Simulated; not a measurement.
# NiF (doublet): PBE, r2SCAN, PBE0, B3LYP, wB97M-V, B2PLYP, RPA-PBE over vertical spin and charge gaps, def2-TZVPP, part 2 of 3

Gaussian basis; def2-TZVPP, all electrons in the functionals, frozen cores in the correlation of double hybrids and RPA.

### Step 12. PBE0, charge 1, singlet

in.yaml

```yaml
crystal:
  periodic: [false, false, false]
  atoms:
    - {symbol: Ni, position_ang: [0.000000, 0.000000, 0.000000]}
    - {symbol: F, position_ang: [0.000000, 0.000000, 1.768800]}
basis:
  gaussian: {orbitals: def2-TZVPP}
total_charge: 1
magnetization: {spin_polarized: true, initial_magnetization: 0}
hamiltonian: {xc: {name: PBE0}}
output: {orbitals: {seedname: orbitals}}
```

Launch:

```bash
> dft run in.yaml --threads 1 --pin off --events-out ev --progress --plain --max-ram 4096MiB --backend cpu
```

Log (excerpt; [...] marks lines left out):

```text
Functional definition: PBE0
  name "PBE0"
  cite "Adamo & Barone, J. Chem. Phys. 110, 6158 (1999) doi:10.1063/1.478522"
  cite "Perdew, Burke & Ernzerhof, Phys. Rev. Lett. 77, 3865 (1996) doi:10.1103/PhysRevLett.77.3865"
  parent pbe
[...]
716 factors; their error is unknown
[...]
mean field -43742.55907253 eV, -1607.5093961442 hartree, gradient 3.8e-6 eV, S^2 0.988486; 17 other end points of the search recorded, 0 dependent functions left out
reference -43742.55909403 eV, -1607.5093969341 hartree; 18, 18 occupied and 77, 77 virtual orbitals, 716 factors
Total energy: -43742.55909403 eV, -1607.5093969341 hartree
```

Wall time 40 s (1 thread of AMD EPYC 7R13, shared host); peak memory 0.27 GiB.

From the report: ⟨S²⟩ of the determinant 0.988 (pure singlet: 0.00). The determinant is far from a pure spin state, so its energy mixes those of several spin states (harmless only where they are near-degenerate, as at dissociation).

From charge 0, doublet: +9.823 eV.

### Step 13. PBE0, charge 1, triplet

Edit in.yaml of step 12 so:

```diff
@@ -8,4 +8,4 @@
 total_charge: 1
-magnetization: {spin_polarized: true, initial_magnetization: 0}
+magnetization: {spin_polarized: true, initial_magnetization: 2}
 hamiltonian: {xc: {name: PBE0}}
-output: {orbitals: {seedname: orbitals}}
+output: {forces: true, orbitals: {seedname: orbitals}}
```

Launch:

```bash
> dft run in.yaml --threads 2 --pin off --events-out ev --progress --plain --max-ram 24576MiB --backend cuda --devices 0, --max-vram 18GiB
```

Log (excerpt; [...] marks lines left out):

```text
Functional definition: PBE0
  name "PBE0"
  cite "Adamo & Barone, J. Chem. Phys. 110, 6158 (1999) doi:10.1063/1.478522"
  cite "Perdew, Burke & Ernzerhof, Phys. Rev. Lett. 77, 3865 (1996) doi:10.1103/PhysRevLett.77.3865"
  parent pbe
[...]
716 factors; their error is unknown
[...]
mean field -43743.11582768 eV, -1607.5298565185 hartree, gradient 8.3e-6 eV, S^2 2.005084; 4 other end points of the search recorded, 0 dependent functions left out
[...]
reference -43743.11584860 eV, -1607.5298572874 hartree; 19, 17 occupied and 76, 78 virtual orbitals, 716 factors
Total energy: -43743.11584860 eV, -1607.5298572874 hartree
Atom 0 at     0.000000     0.000000     0.000000 Å, force    -0.000000    -0.000000     2.173819 eV/Å
Atom 1 at     0.000000     0.000000     1.768800 Å, force     0.000000     0.000000    -2.173819 eV/Å
Dipole moment:    -0.000000    -0.000000    -1.150419 e Å
```

Wall time 4.9 s (1 × H100 (card shared with other runs) with 2 threads of AMD EPYC 7R13, shared host); peak host memory 0.78 GiB.

From the report: ⟨S²⟩ of the determinant 2.005 (pure triplet: 2.00).

From charge 0, doublet: +9.266 eV.

### Step 14. B3LYP, charge 0, doublet

in.yaml

```yaml
crystal:
  periodic: [false, false, false]
  atoms:
    - {symbol: Ni, position_ang: [0.000000, 0.000000, 0.000000]}
    - {symbol: F, position_ang: [0.000000, 0.000000, 1.768800]}
basis:
  gaussian: {orbitals: def2-TZVPP}
magnetization: {spin_polarized: true, initial_magnetization: 1}
hamiltonian: {xc: {name: B3LYP}}
```

The command is unchanged.

Log (excerpt; [...] marks lines left out):

```text
Functional definition: B3LYP
  name "B3LYP"
  cite "Stephens, Devlin, Chabalowski & Frisch, J. Phys. Chem. 98, 11623 (1994) doi:10.1021/j100096a001"
  cite "Becke, Phys. Rev. A 38, 3098 (1988) doi:10.1103/PhysRevA.38.3098"
  cite "Lee, Yang & Parr, Phys. Rev. B 37, 785 (1988) doi:10.1103/PhysRevB.37.785"
  cite "Vosko, Wilk & Nusair, Can. J. Phys. 58, 1200 (1980) doi:10.1139/p80-159"
[...]
686 factors; their error is unknown
[...]
mean field -43762.83729320 eV, -1608.2546070085 hartree, gradient 5.4e-6 eV, S^2 0.753083; 7 other end points of the search recorded, 0 dependent functions left out
reference -43762.83746467 eV, -1608.2546133100 hartree; 19, 18 occupied and 76, 77 virtual orbitals, 686 factors
Total energy: -43762.83746467 eV, -1608.2546133100 hartree
```

Wall time 3.3 s (1 × H100 (card shared with other runs) with 2 threads of AMD EPYC 7R13, shared host); peak host memory 0.78 GiB.

From the report: ⟨S²⟩ of the determinant 0.753 (pure doublet: 0.75).

### Step 15. B3LYP, charge 0, quartet

Edit in.yaml of step 14 so:

```diff
@@ -7,3 +7,3 @@
   gaussian: {orbitals: def2-TZVPP}
-magnetization: {spin_polarized: true, initial_magnetization: 1}
+magnetization: {spin_polarized: true, initial_magnetization: 3}
 hamiltonian: {xc: {name: B3LYP}}
```

The command is unchanged.

Log (excerpt; [...] marks lines left out):

```text
Functional definition: B3LYP
  name "B3LYP"
  cite "Stephens, Devlin, Chabalowski & Frisch, J. Phys. Chem. 98, 11623 (1994) doi:10.1021/j100096a001"
  cite "Becke, Phys. Rev. A 38, 3098 (1988) doi:10.1103/PhysRevA.38.3098"
  cite "Lee, Yang & Parr, Phys. Rev. B 37, 785 (1988) doi:10.1103/PhysRevB.37.785"
  cite "Vosko, Wilk & Nusair, Can. J. Phys. 58, 1200 (1980) doi:10.1139/p80-159"
[...]
686 factors; their error is unknown
[...]
mean field -43762.01199474 eV, -1608.2242778497 hartree, gradient 9.6e-6 eV, S^2 3.752571; 4 other end points of the search recorded, 0 dependent functions left out
reference -43762.01218225 eV, -1608.2242847406 hartree; 20, 17 occupied and 75, 78 virtual orbitals, 686 factors
Total energy: -43762.01218225 eV, -1608.2242847406 hartree
```

It took 9 s on 1 × H100 (card shared with other runs) with 2 threads of AMD EPYC 7R13, shared host; peak host memory 0.78 GiB.

From the report: ⟨S²⟩ of the determinant 3.753 (pure quartet: 3.75).

From charge 0, doublet: +0.825 eV.

### Step 16. B3LYP, charge 1, singlet

Edit in.yaml of step 15 so:

```diff
@@ -7,3 +7,4 @@
   gaussian: {orbitals: def2-TZVPP}
-magnetization: {spin_polarized: true, initial_magnetization: 3}
+total_charge: 1
+magnetization: {spin_polarized: true, initial_magnetization: 0}
 hamiltonian: {xc: {name: B3LYP}}
```

Launch:

```bash
> dft run in.yaml --threads 1 --pin off --events-out ev --progress --plain --max-ram 4096MiB --backend cpu
```

Log (excerpt; [...] marks lines left out):

```text
Functional definition: B3LYP
  name "B3LYP"
  cite "Stephens, Devlin, Chabalowski & Frisch, J. Phys. Chem. 98, 11623 (1994) doi:10.1021/j100096a001"
  cite "Becke, Phys. Rev. A 38, 3098 (1988) doi:10.1103/PhysRevA.38.3098"
  cite "Lee, Yang & Parr, Phys. Rev. B 37, 785 (1988) doi:10.1103/PhysRevB.37.785"
  cite "Vosko, Wilk & Nusair, Can. J. Phys. 58, 1200 (1980) doi:10.1139/p80-159"
[...]
686 factors; their error is unknown
[...]
mean field -43752.82635441 eV, -1607.8867117938 hartree, gradient 5.0e-6 eV, S^2 0.990105; 17 other end points of the search recorded, 0 dependent functions left out
reference -43752.82651117 eV, -1607.8867175546 hartree; 18, 18 occupied and 77, 77 virtual orbitals, 686 factors
Total energy: -43752.82651117 eV, -1607.8867175546 hartree
```

Wall time 52 s (1 thread of AMD EPYC 7R13, shared host); peak memory 0.26 GiB.

From the report: ⟨S²⟩ of the determinant 0.990 (pure singlet: 0.00). The determinant is far from a pure spin state, so its energy mixes those of several spin states (harmless only where they are near-degenerate, as at dissociation).

From charge 0, doublet: +10.011 eV.

### Step 17. B3LYP, charge 1, triplet

Edit in.yaml of step 16 so:

```diff
@@ -8,3 +8,3 @@
 total_charge: 1
-magnetization: {spin_polarized: true, initial_magnetization: 0}
+magnetization: {spin_polarized: true, initial_magnetization: 2}
 hamiltonian: {xc: {name: B3LYP}}
```

Launch:

```bash
> dft run in.yaml --threads 2 --pin off --events-out ev --progress --plain --max-ram 24576MiB --backend cuda --devices 0, --max-vram 18GiB
```

Log (excerpt; [...] marks lines left out):

```text
Functional definition: B3LYP
  name "B3LYP"
  cite "Stephens, Devlin, Chabalowski & Frisch, J. Phys. Chem. 98, 11623 (1994) doi:10.1021/j100096a001"
  cite "Becke, Phys. Rev. A 38, 3098 (1988) doi:10.1103/PhysRevA.38.3098"
  cite "Lee, Yang & Parr, Phys. Rev. B 37, 785 (1988) doi:10.1103/PhysRevB.37.785"
  cite "Vosko, Wilk & Nusair, Can. J. Phys. 58, 1200 (1980) doi:10.1139/p80-159"
[...]
686 factors; their error is unknown
[...]
mean field -43753.33863278 eV, -1607.9055376767 hartree, gradient 9.9e-6 eV, S^2 2.004907; 4 other end points of the search recorded, 0 dependent functions left out
reference -43753.33878760 eV, -1607.9055433661 hartree; 19, 17 occupied and 76, 78 virtual orbitals, 686 factors
Total energy: -43753.33878760 eV, -1607.9055433661 hartree
```

It took 2.2 s on 1 × H100 (card shared with other runs) with 2 threads of AMD EPYC 7R13, shared host; peak host memory 0.78 GiB.

From the report: ⟨S²⟩ of the determinant 2.005 (pure triplet: 2.00).

From charge 0, doublet: +9.499 eV.

### Step 18. wB97M-V, charge 0, doublet

in.yaml

```yaml
crystal:
  periodic: [false, false, false]
  atoms:
    - {symbol: Ni, position_ang: [0.000000, 0.000000, 0.000000]}
    - {symbol: F, position_ang: [0.000000, 0.000000, 1.768800]}
basis:
  gaussian: {orbitals: def2-TZVPP}
magnetization: {spin_polarized: true, initial_magnetization: 1}
hamiltonian: {xc: {name: wB97M-V}}
output: {orbitals: {seedname: orbitals}}
```

Launched as before.

Log (excerpt; [...] marks lines left out):

```text
Functional definition: wB97M-V
  name "wB97M-V"
  cite "Mardirossian & Head-Gordon, J. Chem. Phys. 144, 214110 (2016) doi:10.1063/1.4952647"
  cite "Becke, J. Chem. Phys. 107, 8554 (1997) doi:10.1063/1.475007"
  cite "Vydrov & Van Voorhis, J. Chem. Phys. 133, 244103 (2010) doi:10.1063/1.3521275"
  # Of w^i u^j: cxij and so on, Table III.
[...]
  gx(w, u) = 1 - cx + cx01*u + cx10*w
[...]
      + integral(e_c_pw_mod_opposite_spin*gos(b97_w_opposite, b97_u_opposite)) + vv10(b, c)
686 factors; their error is unknown
90 factors; integrals over basis functions are off by at most 5.9e-5 eV
[...]
mean field -43758.64303581 eV, -1608.1004708923 hartree, gradient 8.7e-6 eV, S^2 0.752789; 2 other end points of the search recorded, 0 dependent functions left out
reference -43758.64306770 eV, -1608.1004720643 hartree; 19, 18 occupied and 76, 77 virtual orbitals, 686 factors
Total energy: -43758.64306770 eV, -1608.1004720643 hartree
```

Run time: 4 s. Hardware: 1 × H100 (card shared with other runs) with 2 threads of AMD EPYC 7R13, shared host; peak host memory 0.86 GiB.

From the report: ⟨S²⟩ of the determinant 0.753 (pure doublet: 0.75).

### Step 19. wB97M-V, charge 0, quartet

Edit in.yaml of step 18 so:

```diff
@@ -7,3 +7,3 @@
   gaussian: {orbitals: def2-TZVPP}
-magnetization: {spin_polarized: true, initial_magnetization: 1}
+magnetization: {spin_polarized: true, initial_magnetization: 3}
 hamiltonian: {xc: {name: wB97M-V}}
```

Same command.

Log (excerpt; [...] marks lines left out):

```text
Functional definition: wB97M-V
  name "wB97M-V"
  cite "Mardirossian & Head-Gordon, J. Chem. Phys. 144, 214110 (2016) doi:10.1063/1.4952647"
  cite "Becke, J. Chem. Phys. 107, 8554 (1997) doi:10.1063/1.475007"
  cite "Vydrov & Van Voorhis, J. Chem. Phys. 133, 244103 (2010) doi:10.1063/1.3521275"
  # Of w^i u^j: cxij and so on, Table III.
[...]
  gx(w, u) = 1 - cx + cx01*u + cx10*w
[...]
      + integral(e_c_pw_mod_opposite_spin*gos(b97_w_opposite, b97_u_opposite)) + vv10(b, c)
686 factors; their error is unknown
90 factors; integrals over basis functions are off by at most 5.9e-5 eV
[...]
mean field -43757.71514712 eV, -1608.0663716122 hartree, gradient 4.4e-6 eV, S^2 3.753148; 4 other end points of the search recorded, 0 dependent functions left out
reference -43757.71518541 eV, -1608.0663730192 hartree; 20, 17 occupied and 75, 78 virtual orbitals, 686 factors
Total energy: -43757.71518541 eV, -1608.0663730192 hartree
```

Run time: 15 s. Hardware: 1 × H100 (card shared with other runs) with 2 threads of AMD EPYC 7R13, shared host; peak host memory 0.86 GiB.

From the report: ⟨S²⟩ of the determinant 3.753 (pure quartet: 3.75).

From charge 0, doublet: +0.928 eV.

### Step 20. wB97M-V, charge 1, singlet

Edit in.yaml of step 19 so:

```diff
@@ -7,3 +7,4 @@
   gaussian: {orbitals: def2-TZVPP}
-magnetization: {spin_polarized: true, initial_magnetization: 3}
+total_charge: 1
+magnetization: {spin_polarized: true, initial_magnetization: 0}
 hamiltonian: {xc: {name: wB97M-V}}
```

Launch:

```bash
> dft run in.yaml --threads 1 --pin off --events-out ev --progress --plain --max-ram 4096MiB --backend cpu
```

Log (excerpt; [...] marks lines left out):

```text
Functional definition: wB97M-V
  name "wB97M-V"
  cite "Mardirossian & Head-Gordon, J. Chem. Phys. 144, 214110 (2016) doi:10.1063/1.4952647"
  cite "Becke, J. Chem. Phys. 107, 8554 (1997) doi:10.1063/1.475007"
  cite "Vydrov & Van Voorhis, J. Chem. Phys. 133, 244103 (2010) doi:10.1063/1.3521275"
  # Of w^i u^j: cxij and so on, Table III.
[...]
  gx(w, u) = 1 - cx + cx01*u + cx10*w
[...]
      + integral(e_c_pw_mod_opposite_spin*gos(b97_w_opposite, b97_u_opposite)) + vv10(b, c)
686 factors; their error is unknown
90 factors; integrals over basis functions are off by at most 5.9e-5 eV
[...]
mean field -43748.68105378 eV, -1607.7343748053 hartree, gradient 7.8e-6 eV, S^2 0.988615; 17 other end points of the search recorded, 0 dependent functions left out
reference -43748.68108624 eV, -1607.7343759982 hartree; 18, 18 occupied and 77, 77 virtual orbitals, 686 factors
Total energy: -43748.68108624 eV, -1607.7343759982 hartree
```

It took 93 s on 1 thread of AMD EPYC 7R13, shared host; peak memory 0.36 GiB.

From the report: ⟨S²⟩ of the determinant 0.989 (pure singlet: 0.00). The determinant is far from a pure spin state, so its energy mixes those of several spin states (harmless only where they are near-degenerate, as at dissociation).

From charge 0, doublet: +9.962 eV.

### Step 21. wB97M-V, charge 1, triplet

Edit in.yaml of step 20 so:

```diff
@@ -8,4 +8,4 @@
 total_charge: 1
-magnetization: {spin_polarized: true, initial_magnetization: 0}
+magnetization: {spin_polarized: true, initial_magnetization: 2}
 hamiltonian: {xc: {name: wB97M-V}}
-output: {orbitals: {seedname: orbitals}}
+output: {forces: true, orbitals: {seedname: orbitals}}
```

Launch:

```bash
> dft run in.yaml --threads 2 --pin off --events-out ev --progress --plain --max-ram 24576MiB --backend cuda --devices 0, --max-vram 18GiB
```

Log:

```text
Functional definition: wB97M-V
  name "wB97M-V"
  cite "Mardirossian & Head-Gordon, J. Chem. Phys. 144, 214110 (2016) doi:10.1063/1.4952647"
  cite "Becke, J. Chem. Phys. 107, 8554 (1997) doi:10.1063/1.475007"
  cite "Vydrov & Van Voorhis, J. Chem. Phys. 133, 244103 (2010) doi:10.1063/1.3521275"
  # Of w^i u^j: cxij and so on, Table III.
  parameter omega = 0.3/bohr
  parameter cx = 0.15
  parameter cx01 = 1.007
  parameter cx10 = 0.259
  parameter css00 = 0.443
  parameter css04 = -1.437
  parameter css10 = -4.535
  parameter css20 = -3.390
  parameter css43 = 4.278
  parameter cos00 = 1.000
  parameter cos10 = 1.358
  parameter cos20 = 2.924
  parameter cos21 = -8.812
  parameter cos60 = -1.390
  parameter cos61 = 9.142
  parameter b = 6.0
  parameter c = 0.01
  gx(w, u) = 1 - cx + cx01*u + cx10*w
  gss(w, u) = css00 + css04*u^4 + css10*w + css20*w^2 + css43*w^4*u^3
  gos(w, u) = cos00 + cos10*w + (cos20 + cos21*u)*w^2 + (cos60 + cos61*u)*w^6
  exchange = spin_sum(e_x_unif_sr(omega)*gx(b97_w, b97_u_x)) + cx*exact_x_sr(omega) + exact_x_lr(omega)
  correlation = spin_sum(e_c_pw_mod_same_spin*gss(b97_w, b97_u_same))
      + integral(e_c_pw_mod_opposite_spin*gos(b97_w_opposite, b97_u_opposite)) + vv10(b, c)
686 factors; their error is unknown
90 factors; integrals over basis functions are off by at most 5.9e-5 eV
mean field evaluation 1: about -43734.5661 eV, gradient 9.4e1 eV
mean field evaluation 2: about -43643.0848 eV, gradient 2.4e2 eV
mean field evaluation 4: about -43747.5925 eV, gradient 2.3e1 eV
mean field evaluation 8: about -43749.0880 eV, gradient 8.6e-1 eV
mean field evaluation 16: about -43749.2788 eV, gradient 8.1e-2 eV
mean field evaluation 32: about -43749.2789 eV, gradient 2.7e-5 eV
mean field -43749.27891617 eV, -1607.7563458430 hartree, gradient 4.9e-6 eV, S^2 2.005184; 4 other end points of the search recorded, 0 dependent functions left out
the calculation of the forces begins
reference -43749.27894785 eV, -1607.7563470071 hartree; 19, 17 occupied and 76, 78 virtual orbitals, 686 factors
Total energy: -43749.27894785 eV, -1607.7563470071 hartree
Atom 0 at     0.000000     0.000000     0.000000 Å, force    -0.000000    -0.000000     2.140903 eV/Å
Atom 1 at     0.000000     0.000000     1.768800 Å, force     0.000000     0.000000    -2.140903 eV/Å
Dipole moment:    -0.000000    -0.000000    -1.187001 e Å
```

Wall time 6 s (1 × H100 (card shared with other runs) with 2 threads of AMD EPYC 7R13, shared host); peak host memory 0.85 GiB.

From the report: ⟨S²⟩ of the determinant 2.005 (pure triplet: 2.00).

From charge 0, doublet: +9.364 eV.

[end of part 2 of 3]
